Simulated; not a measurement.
**CO on a W(100) slab cut from the Im-3m phase: a line through an energy map**

Aim: follow the energy of CO on a W(100) slab cut from the Im-3m phase (16 atoms of substrate and one adsorbate in a 2 × 2 cell) along one coordinate, tilt of the C17-O18 axis from the surface normal, with the other held at height of C17 above the plane of W13 = 2.52 Å.

The COD cell was measured well above room temperature, so it is larger than a cold one.

Computed with an electronic-structure code (DFT PBE, scalar-relativistic, plane waves, PAW, unless a step's input says otherwise).

13 further runs of the same task are left out: 13 set aside as unsound or not needed. Runs told in other sessions of the task aren't counted.

### 1 Starting point

Symmetry: P4mm, No. 99, tetragonal system. Conventional cell: a = 6.367 Å, b = 6.367 Å, c = 22.643 Å, α = 90.00°, β = 90.00°, γ = 90.00°. W (site symmetry m) is surrounded by 4 W at 2.76 Å. Around W (site symmetry 4mm) lie 13 W at 2.76 to 3.18 Å. Around W (site symmetry 2mm) lie 13 W at 2.76 to 3.18 Å. W (site symmetry m) is surrounded by 8 W at 2.65 to 2.80 Å. Around W (site symmetry 4mm) lie 1 C at 2.52 Å and 4 W at 2.65 Å. W (site symmetry 2mm) has 4 W at 2.65 Å in its first shell of neighbours. W (site symmetry 4mm) is surrounded by 4 W at 2.65 Å. Only part of the 10 independent sites is listed.

As a file:

```
W C O
1.0
     6.36740    0.00000    0.00000
     0.00000    6.36740    0.00000
     0.00000    0.00000   22.64258
W C O
16 1 1
Cartesian
  1.5918 1.5918 4.0000
  1.5918 4.7755 4.0000
  4.7755 1.5918 4.0000
  4.7755 4.7755 4.0000
  0.0000 0.0000 5.5918
  0.0000 3.1837 5.5918
  3.1837 0.0000 5.5918
  3.1837 3.1837 5.5918
  1.5918 1.5918 7.2502
  1.5918 4.7755 7.2502
  4.7755 1.5918 7.2502
  4.7755 4.7755 7.2502
  0.0000 0.0000 8.6426
  0.0000 3.1837 8.6426
  3.1837 0.0000 8.6426
  3.1837 3.1837 8.6426
  0.0000 0.0000 11.1626
  0.0000 0.0000 12.3226
```

This is the geometry of the first run shown, built on a cell relaxed beforehand with the same method.

### 2 What is varied

Atoms count from 1 in the order of the input.

CO stands on one site of a rigid substrate while its tilt and height are varied at a fixed bond length.

The axes are (1) tilt of the C17-O18 axis from the surface normal: 7 values from 0 to 90 °; (2) height of C17 above the plane of W13: 6 values from 2.08 to 3.63 Å.

Nothing else is relaxed. Points are written as (first, second).

### 3 Grid point (0°, 2.52 Å)

A dipole layer in the vacuum cancels the field that periodic copies would set up if the slab's two faces differ.

Contents of input.yaml:

```yaml
crystal:
  lattice:
    - [6.3673983408, 0.0, 0.0]
    - [0.0, 6.3673983408, 0.0]
    - [0.0, 0.0, 22.6425775155]
  atoms:
    - { symbol: W, position: [0.25, 0.25, 0.1766583331] }
    - { symbol: W, position: [0.25, 0.75, 0.1766583331] }
    - { symbol: W, position: [0.75, 0.25, 0.1766583331] }
    - { symbol: W, position: [0.75, 0.75, 0.1766583331] }
    - { symbol: W, position: [0.0, 0.0, 0.2469617067] }
    - { symbol: W, position: [0.0, 0.5, 0.2469617067] }
    - { symbol: W, position: [0.5, 0.0, 0.2469617067] }
    - { symbol: W, position: [0.5, 0.5, 0.2469617067] }
    - { symbol: W, position: [0.25, 0.25, 0.3202031065] }
    - { symbol: W, position: [0.25, 0.75, 0.3202031065] }
    - { symbol: W, position: [0.75, 0.25, 0.3202031065] }
    - { symbol: W, position: [0.75, 0.75, 0.3202031065] }
    - { symbol: W, position: [0.0, 0.0, 0.3816958343] }
    - { symbol: W, position: [0.0, 0.5, 0.3816958343] }
    - { symbol: W, position: [0.5, 0.0, 0.3816958343] }
    - { symbol: W, position: [0.5, 0.5, 0.3816958343] }
    - { symbol: C, position: [0.0, 0.0, 0.4929905841] }
    - { symbol: O, position: [0.0, 0.0, 0.5442215007] }
basis:
  ecutwfc: 420
kpoints:
  mp_grid: { grid: [4, 4, 1] }
hamiltonian:
  xc: pbe
  pseudopotentials: { kind: paw, paw: { folder: soft_1 } }
scf:
  occupations: { method: gaussian, width: 0.1 }
output:
  forces: true
  eigenvalues: true
efield:
  axis: 3
  dipole_correction: true
  ramp_width: 0.04
```

Started as:

```
$ dft run input.yaml --threads 8 --pin off --max-ram 22528MiB --backend cpu --events-out ev --progress --plain --runs-dir out
```

The log of the run (excerpt; [...] marks lines left out):

```text
Warning: RAYON_NUM_THREADS=8 ignored (pool sized by the plan → 8); use --threads N
[...]
Pseudopotentials: kind: paw
Pseudopotential: W, paw, valence charge 14, recommended cutoff 420 eV (normal), <dir>
Pseudopotential: C, paw, valence charge 4, recommended cutoff 420 eV (normal), <dir>
Pseudopotential: O, paw, valence charge 6, recommended cutoff 420 eV (normal), <dir>
Functional definition: PBE
[...]
Crystal: 18 atoms, lattice volume = 918.015 Å³
Basis set: ecut = 420 eV, 17927 PW (Γ), exchange–correlation on 90×90×320 points (8 copies of the dense FFT grid, shifted against one another)
Bands: 141, of which v1, the nominal top of the filled ones, is band 117 counted from 1 (116 counted from 0)
Symmetry: 8 space group operations
[...]
Fermi energy:    3.391869 eV
Dipole field:    D = -0.007277 V/Å  (p = -0.036920 e·Å, saw-weighted, corrected)
Work function:   Φ+ = 4.3148 eV   Φ− = 4.1500 eV
Levels:          The Fermi level and band energies are counted from a zero that moves with the ramp; work functions are not
[...]
--- Forces (eV/Å), atoms counted from 1 ---
  atom   1  W      0.00555477     0.00555477     2.03571781
  atom   2  W      0.00555477    -0.00555477     2.03571781
  atom   3  W     -0.00555477     0.00555477     2.03571781
  atom   4  W     -0.00555477    -0.00555477     2.03571781
  atom   5  W      0.00000000     0.00000000    -2.15220060
  atom   6  W      0.00000000     0.00000000    -2.06845225
  atom   7  W      0.00000000     0.00000000    -2.06845225
  atom   8  W      0.00000000     0.00000000    -2.03566157
[...]
--- Band table (eV; the first three rows and the last of 6) ---
[...]
```

It took 24 s on 8 threads of Arm Neoverse N1, shared host; peak memory 2.9 GiB.

Read from this run: work function 4.31 eV (top face), 4.15 eV (bottom face); dipole along +c -0.037 e·Å per cell.

[end of part 1 of 4]
